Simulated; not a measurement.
**HfNCl: a jump into a vacancy on the N sites**

Aim: for HfNCl, relax the cell and find the energy that an atom of N needs to jump into a neighbouring vacancy.

Computed with an electronic-structure code (DFT PBE+D3(BJ), scalar-relativistic, plane waves, PAW, unless a step's input says otherwise).

**The experiment to reproduce.**

From “Superconductivity in Ybx(Me)yHfNCl (Me = NH3 and THF)”, 2012, arxiv:1207.2073, for a powder of HfNCl: lattice constant a 3.58 Å; lattice constant c 27.71 Å.

How close the calculation comes is told below.

## 1. The system as given

It takes space group R-3m (No. 166, trigonal). The conventional cell has a = 3.565 Å, b = 3.565 Å, c = 28.569 Å, α = 90.00°, β = 90.00°, γ = 120.00°. Hf (site symmetry 3m) is surrounded by 4 N at 2.11 to 2.15 Å and 3 Cl at 2.74 Å. N (site symmetry 3m) has 4 Hf at 2.11 to 2.15 Å as nearest neighbours. Cl (site symmetry 3m) is surrounded by 3 Hf at 2.74 Å.

Structure file:

```
Hf N Cl
1.0
     1.78229    1.02901    9.52316
    -1.78229    1.02901    9.52316
     0.00000   -2.05802    9.52316
Hf N Cl
2 2 2
Direct
  0.87876 0.87876 0.87876
  0.12124 0.12124 0.12124
  0.80344 0.80344 0.80344
  0.19656 0.19656 0.19656
  0.60860 0.60860 0.60860
  0.39140 0.39140 0.39140
```

Source of the structure: the Materials Project (structure only).

## 2. A first look at the start

File input.yaml:

```yaml
crystal:
  lattice:
    - [1.7822934483, 1.0290076021, 9.5231578063]
    - [-1.7822934483, 1.0290076021, 9.5231578063]
    - [0.0, -2.0580152043, 9.5231578063]
  atoms:
    - { symbol: Hf, position: [0.87876347, 0.87876347, 0.87876347] }
    - { symbol: Hf, position: [0.12123653, 0.12123653, 0.12123653] }
    - { symbol: "N", position: [0.80344154, 0.80344154, 0.80344154] }
    - { symbol: "N", position: [0.19655846, 0.19655846, 0.19655846] }
    - { symbol: Cl, position: [0.60859855, 0.60859855, 0.60859855] }
    - { symbol: Cl, position: [0.39140145, 0.39140145, 0.39140145] }
basis:
  ecutwfc: 420
kpoints:
  mp_grid: { grid: [6, 6, 6] }
hamiltonian:
  xc: pbe
  dispersion: d3bj
scf:
  occupations: { method: gaussian, width: 0.1 }
output:
  forces: true
  stress: true
  eigenvalues: true
```

The run is started by

```sh
$ dft run input.yaml --threads 4 --pin off --max-ram 9216MiB --backend cpu --events-out ev --progress --plain --runs-dir out
```

The program printed, shortened:

```text
Warning: RAYON_NUM_THREADS=4 ignored (pool sized by the plan → 4); use --threads N
[...]
Pseudopotentials: kind: paw
Pseudopotential: Hf, paw, valence charge 26, recommended cutoff 420 eV (normal), Hf.paw
Pseudopotential: N, paw, valence charge 5, recommended cutoff 420 eV (normal), N.paw
Pseudopotential: Cl, paw, valence charge 7, recommended cutoff 420 eV (normal), Cl.paw
Functional definition: PBE
[...]
Crystal: 6 atoms, lattice volume = 104.792 Å³
Basis set: ecut = 420 eV, 2011 PW (Γ), FFT grids on a1−a3, a2−a3, a3, exchange–correlation on 48×48×144 points (8 copies of the dense FFT grid, shifted against one another)
Bands: 46, of which v1, the nominal top of the filled ones, is band 38 counted from 1 (37 counted from 0)
[...]
SCF converged after 8 iterations
Free energy (F): -34382.192642 eV
[...]
E sigma→0 (E₀):  -34382.192642 eV
Fermi energy:    11.420635 eV
[...]
--- Forces (eV/Å), atoms counted from 1 ---
  atom   1  Hf    -0.00000000    -0.00000000     0.19160122
  atom   2  Hf     0.00000000     0.00000000    -0.19160122
  atom   3  N     -0.00000000     0.00000000    -0.05200655
  atom   4  N      0.00000000    -0.00000000     0.05200655
  atom   5  Cl    -0.00000000    -0.00000000     0.10955128
  atom   6  Cl     0.00000000     0.00000000    -0.10955128
[...]
--- Stress (GPa, compression-positive) ---
        1.212162       0.000000      -0.000000
        0.000000       1.212162       0.000000
       -0.000000       0.000000       0.905746
  P = ⅓ Tr σ = 1.1100 GPa (11.100 kbar)
--- Band table (eV; the first three rows and the last of 32) ---
[...]
```

It took 2.5 s on 4 threads of Arm Neoverse V1, shared host; peak memory 0.49 GiB.

From the probe: pressure 1.1 GPa, largest force 0.19 eV/Å, gap on this mesh 2.24 eV. The gap decides the next run's mesh: 9×9×9 points and a smearing of 0.02 eV.

(Continued in part 2 of 3.)
